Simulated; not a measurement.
# SiSe (singlet): PBE, BLYP, r2SCAN, B97M-V, PBE0, B3LYP, wB97M-V, B2PLYP over vertical spin and charge gaps, def2-QZVPP

How well do these functionals follow the top wave-function level for SiSe (singlet) over vertical spin and charge gaps?

Program: an electronic-structure code, Gaussian basis. Level of theory: def2-QZVPP, all electrons in the functionals, frozen cores in the correlation of double hybrids and RPA. These are calculated values, not measurements.

The runs, in order: PBE, BLYP, r2SCAN, B97M-V, PBE0, B3LYP, wB97M-V, B2PLYP, at charge 0, singlet; charge 0, triplet; charge 1, doublet.

6 further runs of the same task are left out: 6 set aside as unsound or not needed.

### 1 The geometry

The geometry is a PBE0/def2-TZVP stationary point (not a proven minimum). No spin-orbit coupling is included. The filled d shell of Se may be among the frozen orbitals whatever the setting's name suggests; the logs give the count.

2 atoms, charge 0, spin multiplicity 1.

Atoms are counted from 1 here; the program's logs count them from 0.

Bond lengths: Si1–Se2 2.062 Å.

No dispersion term is added; B97M-V, wB97M-V hold VV10 nonlocal correlation. B3LYP takes the VWN-RPA correlation.

The geometry shown and the zero of energy belong to the point charge 0, singlet. The yardstick, RCCSD(T), and other wave-function levels (R restricted, U unrestricted, valence and pair active spaces) come from earlier runs.

### 2 PBE, charge 0, singlet

The input, in.yaml:

```yaml
crystal:
  periodic: [false, false, false]
  atoms:
    - {symbol: Si, position_ang: [0.000000, 0.000000, 0.000000]}
    - {symbol: Se, position_ang: [0.000000, 0.000000, 2.061700]}
basis:
  gaussian: {orbitals: "def2-QZVPP.json"}
hamiltonian: {xc: {name: PBE}}
output: {orbitals: {seedname: orbitals}}
```

Run with:

```console
dft run in.yaml --threads 1 --pin off --events-out ev --progress --plain --max-ram 2393MiB
```

Output:

```text
Functional definition: PBE
  name "PBE"
  cite "Perdew, Burke & Ernzerhof, Phys. Rev. Lett. 77, 3865 (1996) doi:10.1103/PhysRevLett.77.3865"
  parent pbe
  parameter kappa = 0.804
  parameter beta = 0.06672455060314922
  exchange = pbe_x(kappa = kappa, mu = beta*pi^2/3)
  correlation = pbe_c(beta = beta)
849 factors; their error is unknown
mean field evaluation 1: about -73214.4665 eV, gradient 2.1e1 eV
mean field evaluation 2: about -73209.2171 eV, gradient 4.3e1 eV
mean field evaluation 4: about -73215.5724 eV, gradient 4.5e0 eV
mean field evaluation 8: about -73215.6300 eV, gradient 9.2e-2 eV
mean field -73215.63005069 eV, -2690.6247770262 hartree, gradient 3.9e-5 eV, S^2 0.000000; 0 other end points of the search recorded, 0 dependent functions left out
reference -73215.63007963 eV, -2690.6247780899 hartree; 24, 24 occupied and 135, 135 virtual orbitals, 849 factors
Total energy: -73215.63007963 eV, -2690.6247780899 hartree
```

It took 2 s on 1 thread of Arm Neoverse V2, shared host.

### 3 PBE, charge 0, triplet

in.yaml: that of step 2 with these lines changed.

```diff
@@ -7,2 +7,3 @@
   gaussian: {orbitals: "def2-QZVPP.json"}
+magnetization: {spin_polarized: true, initial_magnetization: 2}
 hamiltonian: {xc: {name: PBE}}
```

Launched as before.

Output:

```text
Functional definition: PBE
  name "PBE"
  cite "Perdew, Burke & Ernzerhof, Phys. Rev. Lett. 77, 3865 (1996) doi:10.1103/PhysRevLett.77.3865"
  parent pbe
  parameter kappa = 0.804
  parameter beta = 0.06672455060314922
  exchange = pbe_x(kappa = kappa, mu = beta*pi^2/3)
  correlation = pbe_c(beta = beta)
849 factors; their error is unknown
mean field evaluation 1: about -73211.4712 eV, gradient 1.5e1 eV
mean field evaluation 2: about -73207.1103 eV, gradient 2.8e1 eV
mean field evaluation 4: about -73212.6112 eV, gradient 2.5e0 eV
mean field evaluation 8: about -73212.6498 eV, gradient 1.3e-1 eV
mean field evaluation 16: about -73212.6449 eV, gradient 4.1e-5 eV
mean field evaluation 32: about -73212.3873 eV, gradient 3.8e-2 eV
mean field evaluation 64: about -73212.0625 eV, gradient 1.0e0 eV
mean field -73212.64493750 eV, -2690.5150761399 hartree, gradient 6.5e-7 eV, S^2 2.008544; 11 other end points of the search recorded, 0 dependent functions left out
reference -73212.64496818 eV, -2690.5150772676 hartree; 25, 23 occupied and 134, 136 virtual orbitals, 849 factors
Total energy: -73212.64496818 eV, -2690.5150772676 hartree
```

Wall time 23 s (1 thread of Arm Neoverse V2, shared host); peak memory 0.33 GiB.

From the report: ⟨S²⟩ of the determinant 2.009 (pure triplet: 2.00).

From charge 0, singlet: +288.0 kJ/mol.

### 4 PBE, charge 1, doublet

in.yaml: that of step 3 with these lines changed.

```diff
@@ -7,3 +7,4 @@
   gaussian: {orbitals: "def2-QZVPP.json"}
-magnetization: {spin_polarized: true, initial_magnetization: 2}
+total_charge: 1
+magnetization: {spin_polarized: true, initial_magnetization: 1}
 hamiltonian: {xc: {name: PBE}}
```

Launched as before.

Output:

```text
Functional definition: PBE
  name "PBE"
  cite "Perdew, Burke & Ernzerhof, Phys. Rev. Lett. 77, 3865 (1996) doi:10.1103/PhysRevLett.77.3865"
  parent pbe
  parameter kappa = 0.804
  parameter beta = 0.06672455060314922
  exchange = pbe_x(kappa = kappa, mu = beta*pi^2/3)
  correlation = pbe_c(beta = beta)
849 factors; their error is unknown
mean field evaluation 1: about -73199.6332 eV, gradient 3.0e1 eV
mean field evaluation 2: about -73130.6188 eV, gradient 9.2e1 eV
mean field evaluation 4: about -73203.9657 eV, gradient 1.7e1 eV
mean field evaluation 8: about -73205.6980 eV, gradient 1.2e-1 eV
mean field evaluation 16: about -73205.6948 eV, gradient 2.4e-4 eV
mean field evaluation 32: about -73205.5191 eV, gradient 8.5e-1 eV
mean field -73205.69482543 eV, -2690.2596642325 hartree, gradient 5.6e-6 eV, S^2 0.756208; 4 other end points of the search recorded, 0 dependent functions left out
reference -73205.69485943 eV, -2690.2596654820 hartree; 24, 23 occupied and 135, 136 virtual orbitals, 849 factors
Total energy: -73205.69485943 eV, -2690.2596654820 hartree
```

Run time: 16 s. Hardware: 1 thread of Arm Neoverse V2, shared host; peak memory 0.32 GiB.

From the report: ⟨S²⟩ of the determinant 0.756 (pure doublet: 0.75).

From charge 0, singlet: +958.6 kJ/mol.

### 5 BLYP, charge 0, singlet

The input, in.yaml:

```yaml
crystal:
  periodic: [false, false, false]
  atoms:
    - {symbol: Si, position_ang: [0.000000, 0.000000, 0.000000]}
    - {symbol: Se, position_ang: [0.000000, 0.000000, 2.061700]}
basis:
  gaussian: {orbitals: "def2-QZVPP.json"}
hamiltonian: {xc: {name: BLYP}}
```

Same command.

Output:

```text
Functional definition: BLYP
  name "BLYP"
  cite "Becke, Phys. Rev. A 38, 3098 (1988) doi:10.1103/PhysRevA.38.3098"
  cite "Lee, Yang & Parr, Phys. Rev. B 37, 785 (1988) doi:10.1103/PhysRevB.37.785"
  parameter beta = 0.0042
  parameter a = 0.04918
  parameter b = 0.132
  parameter c = 0.2533
  parameter d = 0.349
  exchange = b88_x(beta = beta)
  correlation = lyp_c(a = a, b = b, c = c, d = d)
849 factors; their error is unknown
mean field evaluation 1: about -73229.4182 eV, gradient 2.2e1 eV
mean field evaluation 2: about -73221.8952 eV, gradient 5.0e1 eV
mean field evaluation 4: about -73230.6249 eV, gradient 5.1e0 eV
mean field evaluation 8: about -73230.7001 eV, gradient 9.7e-2 eV
mean field -73230.70013763 eV, -2691.1785925064 hartree, gradient 4.0e-5 eV, S^2 0.000000; 0 other end points of the search recorded, 0 dependent functions left out
reference -73230.70037274 eV, -2691.1786011468 hartree; 24, 24 occupied and 135, 135 virtual orbitals, 849 factors
Total energy: -73230.70037274 eV, -2691.1786011468 hartree
```

It took 2.1 s on 1 thread of Arm Neoverse V2, shared host.

### 6 BLYP, charge 0, triplet

in.yaml: that of step 5 with these lines changed.

```diff
@@ -7,2 +7,3 @@
   gaussian: {orbitals: "def2-QZVPP.json"}
+magnetization: {spin_polarized: true, initial_magnetization: 2}
 hamiltonian: {xc: {name: BLYP}}
```

Launched as before.

Output (excerpt; [...] marks lines left out):

```text
Functional definition: BLYP
  name "BLYP"
  cite "Becke, Phys. Rev. A 38, 3098 (1988) doi:10.1103/PhysRevA.38.3098"
  cite "Lee, Yang & Parr, Phys. Rev. B 37, 785 (1988) doi:10.1103/PhysRevB.37.785"
[...]
849 factors; their error is unknown
[...]
mean field -73227.59718838 eV, -2691.0645612250 hartree, gradient 2.0e-6 eV, S^2 2.005093; 14 other end points of the search recorded, 0 dependent functions left out
reference -73227.59742478 eV, -2691.0645699124 hartree; 25, 23 occupied and 134, 136 virtual orbitals, 849 factors
Total energy: -73227.59742478 eV, -2691.0645699124 hartree
```

Wall time 55 s (1 thread of Arm Neoverse V2, shared host); peak memory 0.35 GiB.

From the report: ⟨S²⟩ of the determinant 2.005 (pure triplet: 2.00).

From charge 0, singlet: +299.4 kJ/mol.

### 7 BLYP, charge 1, doublet

in.yaml: that of step 6 with these lines changed.

```diff
@@ -7,3 +7,4 @@
   gaussian: {orbitals: "def2-QZVPP.json"}
-magnetization: {spin_polarized: true, initial_magnetization: 2}
+total_charge: 1
+magnetization: {spin_polarized: true, initial_magnetization: 1}
 hamiltonian: {xc: {name: BLYP}}
```

The command is unchanged.

Output (excerpt; [...] marks lines left out):

```text
Functional definition: BLYP
  name "BLYP"
  cite "Becke, Phys. Rev. A 38, 3098 (1988) doi:10.1103/PhysRevA.38.3098"
  cite "Lee, Yang & Parr, Phys. Rev. B 37, 785 (1988) doi:10.1103/PhysRevB.37.785"
[...]
849 factors; their error is unknown
[...]
mean field -73220.88983673 eV, -2690.8180705981 hartree, gradient 8.6e-6 eV, S^2 0.754146; 4 other end points of the search recorded, 0 dependent functions left out
reference -73220.89008745 eV, -2690.8180798120 hartree; 24, 23 occupied and 135, 136 virtual orbitals, 849 factors
Total energy: -73220.89008745 eV, -2690.8180798120 hartree
```

It took 23 s on 1 thread of Arm Neoverse V2, shared host; peak memory 0.32 GiB.

From the report: ⟨S²⟩ of the determinant 0.754 (pure doublet: 0.75).

From charge 0, singlet: +946.5 kJ/mol.

### 8 r2SCAN, charge 0, singlet

in.yaml: that of step 7 with these lines changed.

```diff
@@ -7,4 +7,2 @@
   gaussian: {orbitals: "def2-QZVPP.json"}
-total_charge: 1
-magnetization: {spin_polarized: true, initial_magnetization: 1}
-hamiltonian: {xc: {name: BLYP}}
+hamiltonian: {xc: {name: r2SCAN}}
```

Launched as before.

Output:

```text
Functional definition: r2SCAN
  name "r2SCAN"
  cite "Furness, Kaplan, Ning, Perdew & Sun, J. Phys. Chem. Lett. 11, 8208 (2020) doi:10.1021/acs.jpclett.0c02405"
  cite "Furness, Kaplan, Ning, Perdew & Sun, J. Phys. Chem. Lett. 11, 9248 (2020) doi:10.1021/acs.jpclett.0c03077"
  parent r2scan
  parameter k0 = 0.174
  parameter k1 = 0.065
  parameter a1 = 4.9479
  exchange = r2scan_x(k0 = k0, k1 = k1, a1 = a1)
  correlation = r2scan_c
849 factors; their error is unknown
mean field evaluation 1: about -73227.1037 eV, gradient 1.9e1 eV
mean field evaluation 2: about -73221.4787 eV, gradient 4.4e1 eV
mean field evaluation 4: about -73228.1025 eV, gradient 3.5e0 eV
mean field evaluation 8: about -73228.1315 eV, gradient 7.7e-2 eV
mean field evaluation 16: about -73228.1315 eV, gradient 4.1e-5 eV
mean field -73228.13152529 eV, -2691.0841977441 hartree, gradient 4.1e-5 eV, S^2 0.000000; 0 other end points of the search recorded, 0 dependent functions left out
reference -73228.13153404 eV, -2691.0841980656 hartree; 24, 24 occupied and 135, 135 virtual orbitals, 849 factors
Total energy: -73228.13153404 eV, -2691.0841980656 hartree
```

Run time: 4.9 s. Hardware: 1 thread of Arm Neoverse V2, shared host.

### 9 r2SCAN, charge 0, triplet

in.yaml: that of step 8 with these lines changed.

```diff
@@ -7,2 +7,3 @@
   gaussian: {orbitals: "def2-QZVPP.json"}
+magnetization: {spin_polarized: true, initial_magnetization: 2}
 hamiltonian: {xc: {name: r2SCAN}}
```

The command is unchanged.

Output (excerpt; [...] marks lines left out):

```text
Functional definition: r2SCAN
  name "r2SCAN"
  cite "Furness, Kaplan, Ning, Perdew & Sun, J. Phys. Chem. Lett. 11, 8208 (2020) doi:10.1021/acs.jpclett.0c02405"
  cite "Furness, Kaplan, Ning, Perdew & Sun, J. Phys. Chem. Lett. 11, 9248 (2020) doi:10.1021/acs.jpclett.0c03077"
  parent r2scan
[...]
849 factors; their error is unknown
[...]
mean field -73225.24654491 eV, -2690.9781766708 hartree, gradient 1.2e-5 eV, S^2 2.012683; 11 other end points of the search recorded, 0 dependent functions left out
reference -73225.24655884 eV, -2690.9781771827 hartree; 25, 23 occupied and 134, 136 virtual orbitals, 849 factors
Total energy: -73225.24655884 eV, -2690.9781771827 hartree
```

Run time: 56 s. Hardware: 1 thread of Arm Neoverse V2, shared host; peak memory 0.38 GiB.

From the report: ⟨S²⟩ of the determinant 2.013 (pure triplet: 2.00).

From charge 0, singlet: +278.4 kJ/mol.

### 10 r2SCAN, charge 1, doublet

in.yaml: that of step 9 with these lines changed.

```diff
@@ -7,3 +7,4 @@
   gaussian: {orbitals: "def2-QZVPP.json"}
-magnetization: {spin_polarized: true, initial_magnetization: 2}
+total_charge: 1
+magnetization: {spin_polarized: true, initial_magnetization: 1}
 hamiltonian: {xc: {name: r2SCAN}}
```

Launched as before.

Output (excerpt; [...] marks lines left out):

```text
Functional definition: r2SCAN
  name "r2SCAN"
  cite "Furness, Kaplan, Ning, Perdew & Sun, J. Phys. Chem. Lett. 11, 8208 (2020) doi:10.1021/acs.jpclett.0c02405"
  cite "Furness, Kaplan, Ning, Perdew & Sun, J. Phys. Chem. Lett. 11, 9248 (2020) doi:10.1021/acs.jpclett.0c03077"
  parent r2scan
[...]
849 factors; their error is unknown
[...]
mean field -73218.12840063 eV, -2690.7165896931 hartree, gradient 7.5e-6 eV, S^2 0.761544; 6 other end points of the search recorded, 0 dependent functions left out
reference -73218.12841448 eV, -2690.7165902021 hartree; 24, 23 occupied and 135, 136 virtual orbitals, 849 factors
Total energy: -73218.12841448 eV, -2690.7165902021 hartree
```

Wall time 43 s (1 thread of Arm Neoverse V2, shared host); peak memory 0.36 GiB.

From the report: ⟨S²⟩ of the determinant 0.762 (pure doublet: 0.75).

From charge 0, singlet: +965.2 kJ/mol.

### 11 B97M-V, charge 0, singlet

in.yaml: that of step 10 with these lines changed.

```diff
@@ -7,4 +7,2 @@
   gaussian: {orbitals: "def2-QZVPP.json"}
-total_charge: 1
-magnetization: {spin_polarized: true, initial_magnetization: 1}
-hamiltonian: {xc: {name: r2SCAN}}
+hamiltonian: {xc: {name: B97M-V}}
```

The command is unchanged.

Output (excerpt; [...] marks lines left out):

```text
Functional definition: B97M-V
  name "B97M-V"
  cite "Mardirossian & Head-Gordon, J. Chem. Phys. 142, 074111 (2015) doi:10.1063/1.4907719"
  cite "Becke, J. Chem. Phys. 107, 8554 (1997) doi:10.1063/1.475007"
  cite "Vydrov & Van Voorhis, J. Chem. Phys. 133, 244103 (2010) doi:10.1063/1.3521275"
  # Of w^i u^j: cxij and so on, Table III.
[...]
  gx(w, u) = cx00 + cx01*u + cx02*u^2 + (cx10 + cx11*u)*w
  gss(w, u) = css00 + css02*u^2 + css10*w + (css32*w^3 + css42*w^4)*u^2
  gos(w, u) = cos00 + cos01*u + cos03*u^3 + cos10*w + cos32*w^3*u^2
[...]
      + integral(e_c_pw_mod_opposite_spin*gos(b97_w_opposite, b97_u_opposite)) + vv10(b, c)
849 factors; their error is unknown
[...]
mean field -73215.14208838 eV, -2690.6068447423 hartree, gradient 2.5e-5 eV, S^2 0.000000; 0 other end points of the search recorded, 0 dependent functions left out
reference -73215.14213029 eV, -2690.6068462825 hartree; 24, 24 occupied and 135, 135 virtual orbitals, 849 factors
Total energy: -73215.14213029 eV, -2690.6068462825 hartree
```

It took 7.5 s on 1 thread of Arm Neoverse V2, shared host.

### 12 B97M-V, charge 0, triplet

in.yaml: that of step 11 with these lines changed.

```diff
@@ -7,2 +7,3 @@
   gaussian: {orbitals: "def2-QZVPP.json"}
+magnetization: {spin_polarized: true, initial_magnetization: 2}
 hamiltonian: {xc: {name: B97M-V}}
```

Launched as before.

Output (excerpt; [...] marks lines left out):

```text
Functional definition: B97M-V
  name "B97M-V"
  cite "Mardirossian & Head-Gordon, J. Chem. Phys. 142, 074111 (2015) doi:10.1063/1.4907719"
  cite "Becke, J. Chem. Phys. 107, 8554 (1997) doi:10.1063/1.475007"
  cite "Vydrov & Van Voorhis, J. Chem. Phys. 133, 244103 (2010) doi:10.1063/1.3521275"
  # Of w^i u^j: cxij and so on, Table III.
[...]
  gx(w, u) = cx00 + cx01*u + cx02*u^2 + (cx10 + cx11*u)*w
  gss(w, u) = css00 + css02*u^2 + css10*w + (css32*w^3 + css42*w^4)*u^2
  gos(w, u) = cos00 + cos01*u + cos03*u^3 + cos10*w + cos32*w^3*u^2
[...]
      + integral(e_c_pw_mod_opposite_spin*gos(b97_w_opposite, b97_u_opposite)) + vv10(b, c)
849 factors; their error is unknown
[...]
mean field -73212.05242955 eV, -2690.4933018744 hartree, gradient 3.8e-6 eV, S^2 2.013278; 11 other end points of the search recorded, 0 dependent functions left out
reference -73212.05247386 eV, -2690.4933035030 hartree; 25, 23 occupied and 134, 136 virtual orbitals, 849 factors
Total energy: -73212.05247386 eV, -2690.4933035030 hartree
```

Wall time 90 s (1 thread of Arm Neoverse V2, shared host); peak memory 0.44 GiB.

From the report: ⟨S²⟩ of the determinant 2.013 (pure triplet: 2.00).

From charge 0, singlet: +298.1 kJ/mol.

### 13 B97M-V, charge 1, doublet

in.yaml: that of step 12 with these lines changed.

```diff
@@ -7,3 +7,4 @@
   gaussian: {orbitals: "def2-QZVPP.json"}
-magnetization: {spin_polarized: true, initial_magnetization: 2}
+total_charge: 1
+magnetization: {spin_polarized: true, initial_magnetization: 1}
 hamiltonian: {xc: {name: B97M-V}}
```

Launched as before.

Output (excerpt; [...] marks lines left out):

```text
Functional definition: B97M-V
  name "B97M-V"
  cite "Mardirossian & Head-Gordon, J. Chem. Phys. 142, 074111 (2015) doi:10.1063/1.4907719"
  cite "Becke, J. Chem. Phys. 107, 8554 (1997) doi:10.1063/1.475007"
  cite "Vydrov & Van Voorhis, J. Chem. Phys. 133, 244103 (2010) doi:10.1063/1.3521275"
  # Of w^i u^j: cxij and so on, Table III.
[...]
  gx(w, u) = cx00 + cx01*u + cx02*u^2 + (cx10 + cx11*u)*w
  gss(w, u) = css00 + css02*u^2 + css10*w + (css32*w^3 + css42*w^4)*u^2
  gos(w, u) = cos00 + cos01*u + cos03*u^3 + cos10*w + cos32*w^3*u^2
[...]
      + integral(e_c_pw_mod_opposite_spin*gos(b97_w_opposite, b97_u_opposite)) + vv10(b, c)
849 factors; their error is unknown
[...]
mean field -73205.14282610 eV, -2690.2393786312 hartree, gradient 1.0e-5 eV, S^2 0.775955; 9 other end points of the search recorded, 0 dependent functions left out
reference -73205.14287481 eV, -2690.2393804214 hartree; 24, 23 occupied and 135, 136 virtual orbitals, 849 factors
Total energy: -73205.14287481 eV, -2690.2393804214 hartree
```

Wall time 2 min (1 thread of Arm Neoverse V2, shared host); peak memory 0.42 GiB.

From the report: ⟨S²⟩ of the determinant 0.776 (pure doublet: 0.75).

From charge 0, singlet: +964.8 kJ/mol.

### 14 PBE0, charge 0, singlet

The input, in.yaml:

```yaml
crystal:
  periodic: [false, false, false]
  atoms:
    - {symbol: Si, position_ang: [0.000000, 0.000000, 0.000000]}
    - {symbol: Se, position_ang: [0.000000, 0.000000, 2.061700]}
basis:
  gaussian: {orbitals: "def2-QZVPP.json"}
hamiltonian: {xc: {name: PBE0}}
output: {orbitals: {seedname: orbitals}}
```

Same command.

Output:

```text
Functional definition: PBE0
  name "PBE0"
  cite "Adamo & Barone, J. Chem. Phys. 110, 6158 (1999) doi:10.1063/1.478522"
  cite "Perdew, Burke & Ernzerhof, Phys. Rev. Lett. 77, 3865 (1996) doi:10.1103/PhysRevLett.77.3865"
  parent pbe
  parameter a = 0.25
  parameter kappa = 0.804
  parameter beta = 0.06672455060314922
  exchange = (1 - a)*pbe_x(kappa = kappa, mu = beta*pi^2/3) + a*exact_x
  correlation = pbe_c(beta = beta)
931 factors; their error is unknown
mean field evaluation 1: about -73217.0344 eV, gradient 1.7e1 eV
mean field evaluation 2: about -73214.5319 eV, gradient 3.2e1 eV
mean field evaluation 4: about -73217.9286 eV, gradient 1.6e0 eV
mean field evaluation 8: about -73218.1425 eV, gradient 1.2e-2 eV
mean field -73218.14247184 eV, -2690.7171068008 hartree, gradient 5.1e-5 eV, S^2 0.000000; 0 other end points of the search recorded, 0 dependent functions left out
reference -73218.14249370 eV, -2690.7171076041 hartree; 24, 24 occupied and 135, 135 virtual orbitals, 931 factors
Total energy: -73218.14249370 eV, -2690.7171076041 hartree
```

It took 3.6 s on 1 thread of Arm Neoverse V2, shared host; peak memory 0.28 GiB.

### 15 PBE0, charge 0, triplet

in.yaml: that of step 14 with these lines changed.

```diff
@@ -7,2 +7,3 @@
   gaussian: {orbitals: "def2-QZVPP.json"}
+magnetization: {spin_polarized: true, initial_magnetization: 2}
 hamiltonian: {xc: {name: PBE0}}
```

Same command.

Output:

```text
Functional definition: PBE0
  name "PBE0"
  cite "Adamo & Barone, J. Chem. Phys. 110, 6158 (1999) doi:10.1063/1.478522"
  cite "Perdew, Burke & Ernzerhof, Phys. Rev. Lett. 77, 3865 (1996) doi:10.1103/PhysRevLett.77.3865"
  parent pbe
  parameter a = 0.25
  parameter kappa = 0.804
  parameter beta = 0.06672455060314922
  exchange = (1 - a)*pbe_x(kappa = kappa, mu = beta*pi^2/3) + a*exact_x
  correlation = pbe_c(beta = beta)
931 factors; their error is unknown
mean field evaluation 1: about -73214.1771 eV, gradient 1.2e1 eV
mean field evaluation 2: about -73213.6006 eV, gradient 1.5e1 eV
mean field evaluation 4: about -73214.9784 eV, gradient 8.5e-1 eV
mean field evaluation 8: about -73214.9894 eV, gradient 7.7e-2 eV
mean field evaluation 16: about -73215.1961 eV, gradient 2.1e-4 eV
mean field evaluation 32: about -73215.1961 eV, gradient 2.1e-5 eV
mean field -73215.19605696 eV, -2690.6088280508 hartree, gradient 4.5e-6 eV, S^2 2.012043; 3 other end points of the search recorded, 0 dependent functions left out
reference -73215.19608021 eV, -2690.6088289053 hartree; 25, 23 occupied and 134, 136 virtual orbitals, 931 factors
Total energy: -73215.19608021 eV, -2690.6088289053 hartree
```

It took 23 s on 1 thread of Arm Neoverse V2, shared host; peak memory 0.54 GiB.

From the report: ⟨S²⟩ of the determinant 2.012 (pure triplet: 2.00).

From charge 0, singlet: +284.3 kJ/mol.

(Continued in part 2 of 2.)
